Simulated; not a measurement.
# InSe: the structure under pressure, part 2 of 4

Aim: for InSe, follow the structure under pressure.

DFT LDA, scalar-relativistic, plane waves, PAW. Earlier steps stand in the parts before.

**3. Cell and atoms relaxed at 3 GPa**

The COD entry's cell or inner coordinates are ideal or old and differ from later refinements, so a difference from it is no clean test against experiment.

It takes the final geometry of step 2.

input.yaml

```yaml
crystal:
  lattice:
    - [1.9867235031, 1.1470353493, 8.1329000547]
    - [-1.9867235031, 1.1470353493, 8.1329000547]
    - [0.0, -2.2940706986, 8.1329000547]
  atoms:
    - { symbol: In, position: [-0.0005167266, -0.0005167266, -0.0005167266] }
    - { symbol: In, position: [0.1118844644, 0.1118844644, 0.1118844644] }
    - { symbol: Se, position: [0.6141936028, 0.6141936028, 0.6141936028] }
    - { symbol: Se, position: [0.8304386593, 0.8304386593, 0.8304386593] }
scf:
  occupations: { method: gaussian, width: 0.02 }
output:
  forces: true
  stress: true
  eigenvalues: true
hamiltonian:
  xc: lda
basis:
  ecutwfc: 450
kpoints:
  mp_grid: { grid: [9, 9, 9] }
relax:
  f_tol: 0.004
  max_steps: 60
  cell: { stress_tol: 0.02, p_target: 3 }
```

On the command line:

```
> dft run input.yaml --threads 4 --pin off --max-ram 10240MiB --backend cpu --events-out ev --progress --plain --runs-dir out
```

Log:

```text
Warning: RAYON_NUM_THREADS=4 ignored (pool sized by the plan → 4); use --threads N
basis.fft_grid_basis auto: the FFT boxes are laid along the combinations [[1, 0, -1], [0, 1, -1], [0, 0, 1]] of the cell's own vectors, 3.973, 3.973 and 8.450 Å long. The dense box has 30×30×60 points. Along the cell's own vectors, as sized, it would have 60×60×60, 4.00 times as many. Of the 6 symmetry operations that the crystal satisfies within crystal.symmetry.tolerance (time reversal apart; of a slab, those that keep its plane) the dense box along the cell's own vectors carries 6, and the one as laid loses 4 of those. basis.fft_grid_basis: typed keeps the cell's own vectors: state it where this run's energies or levels are differenced outside the engine with another run's, or held beside a run that keeps those vectors.
Engine: dft, x86_64-unknown-linux-gnu
Pseudopotentials: kind: paw
Pseudopotential: In, paw, valence charge 13, recommended cutoff 420 eV (normal), In.paw
Pseudopotential: Se, paw, valence charge 16, recommended cutoff 420 eV (normal), Se.paw
Functional definition: SPW92
  exchange = slater_x
  correlation = pw_c
Crystal: 4 atoms, lattice volume = 111.202 Å³
Basis set: ecut = 450 eV, 2369 PW (Γ), FFT grids on a1−a3, a2−a3, a3
Bands: 35, of which v1, the nominal top of the filled ones, is band 29 counted from 1 (28 counted from 0)
Symmetry: 6 space group operations
Space group: R3m (ITA 160), of the structure as read, at distance tolerance 4.8e-5 Å
k-points: 85 of 729 (time reversal used)
Non-local potential: In, projectors of the file, l = 0: 2, l = 1: 2, l = 2: 2, l = 3: 2
Non-local potential: Se, projectors of the file, l = 0: 2, l = 1: 2, l = 2: 3, l = 3: 1
PAW form: soft (Blöchl's): semilocal exchange-correlation on the pseudo side does not see the compensation charge
PAW frozen core: In, regenerated for the run's functional, and the local potential with it (the file was generated under x = pbe(κ = 0.804, μ = 0.2195149727645171), c = pbe(β = 0.06672455060314922))
PAW frozen core: Se, regenerated for the run's functional, and the local potential with it (the file was generated under x = pbe(κ = 0.804, μ = 0.2195149727645171), c = pbe(β = 0.06672455060314922))
PAW one-centre angular grid: In, 590 points (default); XC on 64 Gauss nodes
PAW one-centre angular grid: Se, 590 points (default); XC on 64 Gauss nodes
Initial density: superposition of atomic densities (neutral atoms: chi_scale 0, normalization atom), corrected by the library's trained network
Initial wavefunctions: pseudopotential atomic-orbital guess
Functional: x = slater, c = lda
SCF iter   1: F=—  HF=-21682.770265 eV  |F-HF|=—  |Δ(HF+E_count)|=         —  Δρ=6.99e-3  dr2=5.80e-2  ethr=1.77e-3  ⟨swp⟩=7.0  Hψ=13147  notcnv=0
preconditioner: auto → Resta (q_TF=auto, 2.448 Å⁻¹)  ε∞=3.4  [insulator: Δε(μ)=0.447 eV  Ē_g=13.932 eV  σ=0.020 eV  W_gap=1.00  n_scr=30 (ndim 8)  ℏωp=21.7 eV  f_vac=0.063  D(μ)=0.00/eV (n_scr^D=0)  ε∞_Penn≈3.4]
SCF iter   2: F=—  HF=-21682.755676 eV  |F-HF|=—  |Δ(HF+E_count)|=   1.46e-2  Δρ=2.91e-3  dr2=5.19e-3  ethr=1.00e-4  ⟨swp⟩=4.0  Hψ=5834  notcnv=0  defer=98
SCF iter   3: F=—  HF=-21682.754540 eV  |F-HF|=—  |Δ(HF+E_count)|=   1.14e-3  Δρ=9.45e-4  dr2=7.60e-4  ethr=8.95e-6  ⟨swp⟩=2.0  Hψ=4852  notcnv=0  defer=98
SCF iter   4: F=—  HF=-21682.754440 eV  |F-HF|=—  |Δ(HF+E_count)|=   9.94e-5  Δρ=2.44e-4  dr2=6.21e-5  ethr=1.31e-6  ⟨swp⟩=2.0  Hψ=3165  notcnv=0  defer=98
SCF iter   5: F=—  HF=-21682.754443 eV  |F-HF|=—  |Δ(HF+E_count)|=   2.66e-6  Δρ=4.71e-5  dr2=2.48e-6  ethr=1.07e-7  ⟨swp⟩=2.6  Hψ=4662  notcnv=0  defer=98
SCF iter   6: F=—  HF=-21682.754444 eV  |F-HF|=—  |Δ(HF+E_count)|=   8.48e-7  Δρ=9.25e-6  dr2=1.35e-7  ethr=4.27e-9  ⟨swp⟩=2.8  Hψ=5235  notcnv=0  defer=98
SCF iter   7: F=-21682.754444 eV  HF=-21682.754444 eV  |F-HF|=3.67e-9  |Δ(HF+E_count)|=   9.20e-9  Δρ=3.58e-6  dr2=1.94e-8  ethr=1.72e-10  ⟨swp⟩=9.0  Hψ=12511  notcnv=0
SCF 1 converged in 7 iterations: F = -21682.754444 eV  dr2 = 1.94e-8
relax step   1: F+E_penalty+E_count = -21682.75444386 eV  Δ(F+E_penalty+E_count) = +0.000e0 eV  max|allowed force component| = 1.172e-3 eV/Å  Δτ_max = 0.0000 Å  P = -0.005 GPa  Ω = 111.202 Å³  (7 SCF iters, dr2 threshold 1.00e-7 eV, accepted)
Crystal: 4 atoms, lattice volume = 98.090 Å³
Basis set: ecut = 450 eV, 2157 PW (Γ), FFT grids on a1−a3, a2−a3, a3
Initial density: handed on by an earlier stage of this run
Initial wavefunctions: those handed on with the density
iter 1 solved again at ethr=1.02e-3 eV; its pass at ethr=3.10e-3 eV (dr2=5.91e-1 eV) is discarded
SCF iter   1: F=—  HF=-21682.668787 eV  |F-HF|=—  |Δ(HF+E_count)|=         —  Δρ=1.37e-2  dr2=5.89e-1  ethr=1.02e-3  ⟨swp⟩=1.1  Hψ=15262  notcnv=0
preconditioner: auto → Resta (q_TF=auto, 2.500 Å⁻¹)  ε∞=3.6  [insulator: Δε(μ)=0.537 eV  Ē_g=14.358 eV  σ=0.020 eV  W_gap=1.00  n_scr=30 (ndim 8)  ℏωp=23.1 eV  f_vac=0.019  D(μ)=0.00/eV (n_scr^D=0)  ε∞_Penn≈3.6]
SCF iter   2: F=—  HF=-21682.548892 eV  |F-HF|=—  |Δ(HF+E_count)|=   1.20e-1  Δρ=5.95e-3  dr2=2.40e-2  ethr=1.02e-3  ⟨swp⟩=3.0  Hψ=4127  notcnv=0  defer=1
SCF iter   3: F=—  HF=-21682.541437 eV  |F-HF|=—  |Δ(HF+E_count)|=   7.46e-3  Δρ=2.55e-3  dr2=4.56e-3  ethr=4.14e-5  ⟨swp⟩=2.4  Hψ=6103  notcnv=0  defer=55
SCF iter   4: F=—  HF=-21682.540814 eV  |F-HF|=—  |Δ(HF+E_count)|=   6.23e-4  Δρ=6.45e-4  dr2=4.18e-4  ethr=7.87e-6  ⟨swp⟩=2.0  Hψ=5840  notcnv=0  defer=55
SCF iter   5: F=—  HF=-21682.540798 eV  |F-HF|=—  |Δ(HF+E_count)|=   1.61e-5  Δρ=2.11e-4  dr2=4.48e-5  ethr=7.21e-7  ⟨swp⟩=2.0  Hψ=5392  notcnv=0  defer=55
SCF iter   6: F=—  HF=-21682.540797 eV  |F-HF|=—  |Δ(HF+E_count)|=   9.73e-7  Δρ=4.81e-5  dr2=2.96e-6  ethr=7.72e-8  ⟨swp⟩=2.0  Hψ=5355  notcnv=0  defer=55
SCF iter   7: F=-21682.540799 eV  HF=-21682.540799 eV  |F-HF|=2.99e-7  |Δ(HF+E_count)|=   1.87e-6  Δρ=1.60e-5  dr2=3.34e-7  ethr=6.90e-10  ⟨swp⟩=8.6  Hψ=13867  notcnv=0
SCF 2 converged in 7 iterations: F = -21682.540799 eV  dr2 = 3.34e-7
relax step   2: F+E_penalty+E_count = -21682.54079858 eV  Δ(F+E_penalty+E_count) = +2.136e-1 eV  max|allowed force component| = 2.820e-1 eV/Å  Δτ_max = 0.1737 Å  P = +5.365 GPa  Ω = 98.090 Å³  energy of the carried Pulay correction = +1.791e-3 eV  (7 SCF iters, dr2 threshold 4.00e-7 eV, accepted)
Crystal: 4 atoms, lattice volume = 104.339 Å³
Basis set: ecut = 450 eV, 2277 PW (Γ), FFT grids on a1−a3, a2−a3, a3
iter 1 solved again at ethr=3.04e-4 eV; its pass at ethr=3.10e-3 eV (dr2=1.76e-1 eV) is discarded
SCF iter   1: F=—  HF=-21682.746674 eV  |F-HF|=—  |Δ(HF+E_count)|=         —  Δρ=8.31e-3  dr2=1.75e-1  ethr=3.04e-4  ⟨swp⟩=1.4  Hψ=15258  notcnv=0
preconditioner: auto → Resta (q_TF=auto, 2.474 Å⁻¹)  ε∞=3.5  [insulator: Δε(μ)=0.684 eV  Ē_g=14.098 eV  σ=0.020 eV  W_gap=1.00  n_scr=30 (ndim 8)  ℏωp=22.4 eV  f_vac=0.042  D(μ)=0.00/eV (n_scr^D=0)  ε∞_Penn≈3.5]
SCF iter   2: F=—  HF=-21682.708198 eV  |F-HF|=—  |Δ(HF+E_count)|=   3.85e-2  Δρ=3.44e-3  dr2=9.72e-3  ethr=3.02e-4  ⟨swp⟩=3.0  Hψ=4092  notcnv=0
SCF iter   3: F=—  HF=-21682.705731 eV  |F-HF|=—  |Δ(HF+E_count)|=   2.47e-3  Δρ=1.27e-3  dr2=1.44e-3  ethr=1.68e-5  ⟨swp⟩=2.0  Hψ=5611  notcnv=0
SCF iter   4: F=—  HF=-21682.705761 eV  |F-HF|=—  |Δ(HF+E_count)|=   2.91e-5  Δρ=3.75e-4  dr2=1.72e-4  ethr=2.48e-6  ⟨swp⟩=2.0  Hψ=5950  notcnv=0
SCF iter   5: F=—  HF=-21682.705775 eV  |F-HF|=—  |Δ(HF+E_count)|=   1.41e-5  Δρ=1.16e-4  dr2=1.66e-5  ethr=2.96e-7  ⟨swp⟩=2.0  Hψ=5440  notcnv=0
SCF iter   6: F=—  HF=-21682.705774 eV  |F-HF|=—  |Δ(HF+E_count)|=   5.24e-7  Δρ=3.01e-5  dr2=1.41e-6  ethr=2.85e-8  ⟨swp⟩=2.0  Hψ=5391  notcnv=0
SCF iter   7: F=-21682.705775 eV  HF=-21682.705775 eV  |F-HF|=1.19e-8  |Δ(HF+E_count)|=   1.02e-6  Δρ=8.40e-6  dr2=8.22e-8  ethr=6.90e-10  ⟨swp⟩=6.3  Hψ=11365  notcnv=0
SCF 3 converged in 7 iterations: F = -21682.705775 eV  dr2 = 8.22e-8
relax step   3: F+E_penalty+E_count = -21682.70577515 eV  Δ(F+E_penalty+E_count) = -1.650e-1 eV  max|allowed force component| = 1.154e-1 eV/Å  Δτ_max = 0.1052 Å  P = +2.592 GPa  Ω = 104.339 Å³  energy of the carried Pulay correction = +9.101e-4 eV  (7 SCF iters, dr2 threshold 4.00e-7 eV, accepted)
Crystal: 4 atoms, lattice volume = 103.482 Å³
Basis set: ecut = 450 eV, 2235 PW (Γ), FFT grids on a1−a3, a2−a3, a3
iter 1 solved again at ethr=4.22e-6 eV; its pass at ethr=3.10e-3 eV (dr2=2.45e-3 eV) is discarded
SCF iter   1: F=—  HF=-21682.692764 eV  |F-HF|=—  |Δ(HF+E_count)|=         —  Δρ=2.33e-3  dr2=2.46e-3  ethr=4.22e-6  ⟨swp⟩=2.3  Hψ=17326  notcnv=0
preconditioner: auto → Resta (q_TF=auto, 2.477 Å⁻¹)  ε∞=3.5  [insulator: Δε(μ)=0.500 eV  Ē_g=14.176 eV  σ=0.020 eV  W_gap=1.00  n_scr=30 (ndim 8)  ℏωp=22.5 eV  f_vac=0.039  D(μ)=0.00/eV (n_scr^D=0)  ε∞_Penn≈3.5]
SCF iter   2: F=—  HF=-21682.691925 eV  |F-HF|=—  |Δ(HF+E_count)|=   8.39e-4  Δρ=1.05e-3  dr2=4.74e-4  ethr=4.22e-6  ⟨swp⟩=2.0  Hψ=5082  notcnv=0
SCF iter   3: F=—  HF=-21682.691785 eV  |F-HF|=—  |Δ(HF+E_count)|=   1.40e-4  Δρ=1.90e-4  dr2=2.98e-5  ethr=8.17e-7  ⟨swp⟩=2.0  Hψ=4861  notcnv=0
SCF iter   4: F=—  HF=-21682.691786 eV  |F-HF|=—  |Δ(HF+E_count)|=   1.07e-6  Δρ=3.98e-5  dr2=5.43e-6  ethr=5.14e-8  ⟨swp⟩=2.0  Hψ=5440  notcnv=0
SCF iter   5: F=—  HF=-21682.691785 eV  |F-HF|=—  |Δ(HF+E_count)|=   1.53e-6  Δρ=1.73e-5  dr2=4.17e-7  ethr=9.36e-9  ⟨swp⟩=2.0  Hψ=5440  notcnv=0
SCF iter   6: F=-21682.691785 eV  HF=-21682.691785 eV  |F-HF|=1.18e-8  |Δ(HF+E_count)|=   1.04e-8  Δρ=5.50e-6  dr2=4.42e-8  ethr=6.90e-10  ⟨swp⟩=5.4  Hψ=12384  notcnv=0
SCF 4 converged in 6 iterations: F = -21682.691785 eV  dr2 = 4.42e-8
relax step   4: F+E_penalty+E_count = -21682.69178487 eV  Δ(F+E_penalty+E_count) = +1.399e-2 eV  max|allowed force component| = 1.042e-1 eV/Å  Δτ_max = 0.0290 Å  P = +3.103 GPa  Ω = 103.482 Å³  energy of the carried Pulay correction = +1.034e-3 eV  (6 SCF iters, dr2 threshold 4.00e-7 eV, accepted)
Crystal: 4 atoms, lattice volume = 103.435 Å³
Basis set: ecut = 450 eV, 2253 PW (Γ), FFT grids on a1−a3, a2−a3, a3
iter 1 solved again at ethr=2.30e-6 eV; its pass at ethr=3.10e-3 eV (dr2=1.33e-3 eV) is discarded
SCF iter   1: F=—  HF=-21682.693358 eV  |F-HF|=—  |Δ(HF+E_count)|=         —  Δρ=8.03e-4  dr2=1.27e-3  ethr=2.30e-6  ⟨swp⟩=2.4  Hψ=15801  notcnv=0
preconditioner: auto → Resta (q_TF=auto, 2.478 Å⁻¹)  ε∞=3.5  [insulator: Δε(μ)=0.544 eV  Ē_g=14.158 eV  σ=0.020 eV  W_gap=1.00  n_scr=30 (ndim 8)  ℏωp=22.5 eV  f_vac=0.038  D(μ)=0.00/eV (n_scr^D=0)  ε∞_Penn≈3.5]
SCF iter   2: F=—  HF=-21682.693064 eV  |F-HF|=—  |Δ(HF+E_count)|=   2.94e-4  Δρ=3.20e-4  dr2=1.12e-4  ethr=2.20e-6  ⟨swp⟩=2.0  Hψ=3774  notcnv=0
SCF iter   3: F=—  HF=-21682.693028 eV  |F-HF|=—  |Δ(HF+E_count)|=   3.68e-5  Δρ=1.41e-4  dr2=2.24e-5  ethr=1.92e-7  ⟨swp⟩=2.2  Hψ=3804  notcnv=0
SCF iter   4: F=—  HF=-21682.693021 eV  |F-HF|=—  |Δ(HF+E_count)|=   6.55e-6  Δρ=3.16e-5  dr2=1.50e-6  ethr=3.87e-8  ⟨swp⟩=2.0  Hψ=5440  notcnv=0
SCF iter   5: F=-21682.693020 eV  HF=-21682.693020 eV  |F-HF|=4.08e-8  |Δ(HF+E_count)|=   8.83e-7  Δρ=1.36e-5  dr2=1.91e-7  ethr=6.90e-10  ⟨swp⟩=6.8  Hψ=13265  notcnv=0
SCF 5 converged in 5 iterations: F = -21682.693020 eV  dr2 = 1.91e-7
relax step   5: F+E_penalty+E_count = -21682.69302020 eV  Δ(F+E_penalty+E_count) = -1.235e-3 eV  max|allowed force component| = 3.701e-2 eV/Å  Δτ_max = 0.0080 Å  P = +2.926 GPa  Ω = 103.435 Å³  energy of the carried Pulay correction = +1.037e-3 eV  (5 SCF iters, dr2 threshold 4.00e-7 eV, accepted)
Crystal: 4 atoms, lattice volume = 103.222 Å³
iter 1 solved again at ethr=4.57e-7 eV; its pass at ethr=3.10e-3 eV (dr2=2.65e-4 eV) is discarded
SCF iter   1: F=—  HF=-21682.689271 eV  |F-HF|=—  |Δ(HF+E_count)|=         —  Δρ=2.81e-4  dr2=2.68e-4  ethr=4.57e-7  ⟨swp⟩=2.3  Hψ=14465  notcnv=0
preconditioner: auto → Resta (q_TF=auto, 2.478 Å⁻¹)  ε∞=3.5  [insulator: Δε(μ)=0.557 eV  Ē_g=14.163 eV  σ=0.020 eV  W_gap=1.00  n_scr=30 (ndim 8)  ℏωp=22.5 eV  f_vac=0.037  D(μ)=0.00/eV (n_scr^D=0)  ε∞_Penn≈3.5]
SCF iter   2: F=—  HF=-21682.689218 eV  |F-HF|=—  |Δ(HF+E_count)|=   5.29e-5  Δρ=9.45e-5  dr2=7.29e-6  ethr=4.57e-7  ⟨swp⟩=2.0  Hψ=3349  notcnv=0
SCF iter   3: F=—  HF=-21682.689215 eV  |F-HF|=—  |Δ(HF+E_count)|=   3.07e-6  Δρ=4.48e-5  dr2=1.75e-6  ethr=1.26e-8  ⟨swp⟩=2.0  Hψ=5440  notcnv=0
SCF iter   4: F=—  HF=-21682.689215 eV  |F-HF|=—  |Δ(HF+E_count)|=   1.59e-7  Δρ=1.26e-5  dr2=2.10e-7  ethr=3.02e-9  ⟨swp⟩=2.0  Hψ=5440  notcnv=0
SCF iter   5: F=-21682.689215 eV  HF=-21682.689215 eV  |F-HF|=2.44e-9  |Δ(HF+E_count)|=   6.85e-9  Δρ=4.46e-6  dr2=1.98e-8  ethr=1.48e-10  ⟨swp⟩=5.0  Hψ=11340  notcnv=0
SCF 6 converged in 5 iterations: F = -21682.689215 eV  dr2 = 1.98e-8
relax step   6: F+E_penalty+E_count = -21682.68921491 eV  Δ(F+E_penalty+E_count) = +3.805e-3 eV  max|allowed force component| = 3.679e-4 eV/Å  Δτ_max = 0.0031 Å  P = +2.996 GPa  Ω = 103.222 Å³  energy of the carried Pulay correction = +1.067e-3 eV  (5 SCF iters, dr2 threshold 8.56e-8 eV, accepted)
Initial wavefunctions: pseudopotential atomic-orbital guess (no wavefunctions were taken with the density)
iter 1 solved again at ethr=4.68e-8 eV; its pass at ethr=3.10e-3 eV (dr2=2.71e-5 eV) is discarded
SCF iter   1: F=—  HF=-21682.688333 eV  |F-HF|=—  |Δ(HF+E_count)|=         —  Δρ=5.28e-5  dr2=4.32e-7  ethr=4.68e-8  ⟨swp⟩=3.6  Hψ=20598  notcnv=0
preconditioner: auto → Resta (q_TF=auto, 2.478 Å⁻¹)  ε∞=3.5  [insulator: Δε(μ)=0.559 eV  Ē_g=14.161 eV  σ=0.020 eV  W_gap=1.00  n_scr=30 (ndim 8)  ℏωp=22.5 eV  f_vac=0.037  D(μ)=0.00/eV (n_scr^D=0)  ε∞_Penn≈3.5]
SCF iter   2: F=—  HF=-21682.688332 eV  |F-HF|=—  |Δ(HF+E_count)|=   3.29e-7  Δρ=2.75e-5  dr2=1.41e-7  ethr=7.45e-10  ⟨swp⟩=2.0  Hψ=5432  notcnv=0
SCF iter   3: F=—  HF=-21682.688332 eV  |F-HF|=—  |Δ(HF+E_count)|=   6.47e-8  Δρ=8.05e-6  dr2=1.81e-8  ethr=2.43e-10  ⟨swp⟩=2.4  Hψ=4590  notcnv=0
SCF iter   4: F=—  HF=-21682.688332 eV  |F-HF|=—  |Δ(HF+E_count)|=   1.91e-9  Δρ=1.01e-6  dr2=2.23e-9  ethr=3.13e-11  ⟨swp⟩=2.0  Hψ=5439  notcnv=0
SCF iter   5: F=—  HF=-21682.688332 eV  |F-HF|=—  |Δ(HF+E_count)|=  4.84e-10  Δρ=3.52e-7  dr2=1.29e-10  ethr=3.85e-12  ⟨swp⟩=2.4  Hψ=4199  notcnv=0
SCF iter   6: F=—  HF=-21682.688332 eV  |F-HF|=—  |Δ(HF+E_count)|=  3.64e-11  Δρ=7.54e-8  dr2=1.11e-11  ethr=1.00e-12  ⟨swp⟩=1.0  Hψ=2975  notcnv=0
SCF iter   7: F=-21682.688332 eV  HF=-21682.688332 eV  |F-HF|=7.28e-12  |Δ(HF+E_count)|=  7.28e-12  Δρ=2.12e-8  dr2=7.12e-13  ethr=1.00e-12  ⟨swp⟩=5.0  Hψ=11301  notcnv=0
SCF 7 converged in 7 iterations: F = -21682.688332 eV  dr2 = 7.12e-13
relax step   7: F+E_penalty+E_count = -21682.68833250 eV  Δ(F+E_penalty+E_count) = +8.824e-4 eV  max|allowed force component| = 6.826e-4 eV/Å  Δτ_max = 0.0000 Å  P = +2.989 GPa  Ω = 103.222 Å³  stress off target by 1.28e-2 GPa  SCF on the basis re-selected at this cell (its energy is not comparable with the rows above)  (7 SCF iters)
basis re-selected at this cell: Δ(F+E_penalty+E_count) = +8.824e-4 eV, ΔP = -0.006 GPa vs the last step (what re-selecting the basis moved, of the pressure what is left beyond the Pulay correction that the steps carried, after the strain that the cell walked since its last selection, with what the two solves' SCF thresholds leave and, on support functions, any second-order correction that the steps lacked; it is no measure of the basis error at this ecutwfc). The dense FFT grid was sized anew with the basis: this SCF ran on 27×27×60 points, the steps before it on 30×30×60, so part of this shift can come from that change (see relax.cell in the input reference). This SCF's stress stands 1.28e-2 GPa from its target on what of the cell is left free (relax.cell.stress_tol is 2.00e-2 GPa) and its largest allowed force component is 6.83e-4 eV/Å (relax.f_tol is 4.00e-3 eV/Å): within both
SCF converged after 7 iterations
Free energy (F): -21682.688332 eV
Harris-Foulkes:  -21682.688332 eV  (|F-HF|=7.28e-12)
Internal energy: -21682.688332 eV  (E = F + TS)
E sigma→0 (E₀):  -21682.688332 eV
Fermi energy:    8.996317 eV
--- Per-component energies (eV) ---
  E_band       = -846.121125
  E_kinetic    = 729.813554
  E_local      = -7485.719442  (includes V_loc(G=0)·N_el)
  E_nonlocal   = -437.884374
  E_hartree    = 3464.592354
  E_xc         = -636.053144
  E_vxc        = -401.483020  (∫ρ·V_xc dr)
  E_paw        = -11684.984966  (= ΣΔE_a)
  E_vpaw       = -180.031549  (= ΣTr[D̂ρ^β])
  E_aug_tail   = -0.000954  (compensation charges beyond the density's cutoff)
  E_ewald      = -5637.455157
  E_core_change = 5.003797  (= ΣΔE_core)
  E_smearing   = -0.000000  (= −TS)
  E_closure    = 0.000000  (closes the sum)
  Σ components = -21682.688332   (vs F -21682.688332, Δ=0.00e0)
--- Forces (eV/Å), atoms counted from 1 ---
  atom   1  In    -0.00000000     0.00000000     0.00029544
  atom   2  In    -0.00000000     0.00000000     0.00013302
  atom   3  Se     0.00000000     0.00000000    -0.00068267
  atom   4  Se     0.00000000    -0.00000000     0.00025405
  max |Σ_I F_I| component: 1.63e-7 eV/Å
--- Stress (GPa, compression-positive) ---
        2.990458      -0.000000       0.000000
       -0.000000       2.990458      -0.000000
        0.000000       0.000000       2.987224
  P = ⅓ Tr σ = 2.9894 GPa (29.894 kbar)
--- Band table (eV; the first three rows and the last of 85) ---
  k-point 0: bands = ["-39.1328", "-39.1328", "-39.1285", "-39.1285", "-39.1126", "-39.1126", "-39.1113", "-39.1113", "-39.1046", "-39.1041", "-6.3091", "-6.0586", "-6.0586", "-5.9402", "-5.9402", "-5.9344", "-5.9344", "-5.7414", "-5.7143", "-5.7143", "-5.5560", "-4.6863", "1.6486", "5.2481", "6.7068", "7.1957", "7.1957", "7.5401", "7.5401", "10.8228", "10.9859", "13.0842", "13.0842", "13.5073", "14.1690"]
  k-point 1: bands = ["-39.1328", "-39.1327", "-39.1285", "-39.1285", "-39.1126", "-39.1126", "-39.1113", "-39.1113", "-39.1046", "-39.1040", "-6.3121", "-6.1554", "-6.0571", "-6.0196", "-5.9406", "-5.9290", "-5.9251", "-5.7646", "-5.7157", "-5.6557", "-5.3470", "-4.5531", "1.7731", "4.8674", "6.2563", "6.9862", "7.0006", "7.4110", "7.4333", "11.0484", "11.5184", "12.4356", "13.1960", "13.4230", "13.9934"]
  k-point 2: bands = ["-39.1328", "-39.1326", "-39.1285", "-39.1283", "-39.1126", "-39.1126", "-39.1114", "-39.1112", "-39.1045", "-39.1040", "-6.3610", "-6.2408", "-6.1582", "-6.0561", "-5.9534", "-5.9009", "-5.8982", "-5.7805", "-5.7189", "-5.5925", "-4.9076", "-4.2204", "2.0764", "4.0185", "5.0363", "6.5990", "6.7468", "7.0735", "7.5568", "10.7983", "11.0112", "12.6747", "12.9835", "13.4159", "14.8922"]
  k-point 84: bands = ["-39.1328", "-39.1327", "-39.1285", "-39.1285", "-39.1126", "-39.1126", "-39.1113", "-39.1113", "-39.1046", "-39.1040", "-6.3087", "-6.1193", "-6.0736", "-6.0579", "-5.9402", "-5.9288", "-5.9248", "-5.7903", "-5.7152", "-5.6582", "-5.1386", "-4.7647", "2.3481", "3.8277", "6.4234", "6.6413", "6.9207", "7.5131", "8.7163", "10.0255", "11.4470", "12.4526", "13.0090", "13.8152", "14.7518"]
--- Relaxed structure (6 steps of the walk, 6 accepted, 1 SCFs on fresh bases) ---
  F+E_penalty+E_count = -21682.68833250 eV   max|allowed force component| = 6.826e-4 eV/Å   (the final SCF, on the basis selected at the relaxed cell)
  cell:  # Å, volume = 103.2216 Å³
    - [1.9489866104838436, 1.125247944209824, 7.844447226834889]
    - [-1.9489866104838436, 1.125247944209824, 7.844447226834889]
    - [3.225183838550602e-18, -2.2504958884196493, 7.844447226834889]
  atoms:
    - { symbol: In, position: [-0.0016206903151548744, -0.0016206903151548744, -0.0016206903151548741] }
    - { symbol: In, position: [0.11308304230265431, 0.11308304230265431, 0.11308304230265433] }
    - { symbol: Se, position: [0.610198153593287, 0.610198153593287, 0.610198153593287] }
    - { symbol: Se, position: [0.8343394943192133, 0.8343394943192133, 0.8343394943192133] }
```

It took 52 s on 4 threads of AMD EPYC 7R43 (Zen 3), shared host; peak memory 0.67 GiB.

Relaxation path:

| step | energy from step 1 (eV/cell) | largest force component (eV/Å) | pressure (GPa) | volume (Å³) |
| --- | --- | --- | --- | --- |
| 1 | 0.0000 | 0.0012 | 0.00 | 111.20 |
| 2 | 0.2136 | 0.2820 | 5.36 | 98.09 |
| 3 | 0.0487 | 0.1154 | 2.59 | 104.34 |
| 4 | 0.0627 | 0.1042 | 3.10 | 103.48 |
| 5 | 0.0614 | 0.0370 | 2.93 | 103.43 |
| 6 | 0.0652 | 0.0004 | 3.00 | 103.22 |
| 7 | 0.0661 | 0.0007 | 2.99 | 103.22 |

Step 1 is the start. Step 7 repeats the geometry before it on a plane-wave basis chosen anew for that cell, so its energy need not be comparable with the rows above.

Lengths and angles in the start's conventional setting:

«Before» is this run's own start.

|  | before | after | change |
| --- | --- | --- | --- |
| a (Å) | 3.973 | 3.898 | -1.9 % |
| b (Å) | 3.973 | 3.898 | -1.9 % |
| c (Å) | 24.399 | 23.533 | -3.5 % |
| volume (Å³/atom) | 27.80 | 25.81 | -7.2 % |
| shortest distance (Å) | 2.620 | 2.591 | -1.1 % |
| space group (0.01 Å) | R3m | R3m | same |

The run keeps the 6 symmetry operations of the start, so it could not have lowered the symmetry.

(Continued in part 3 of 4.)
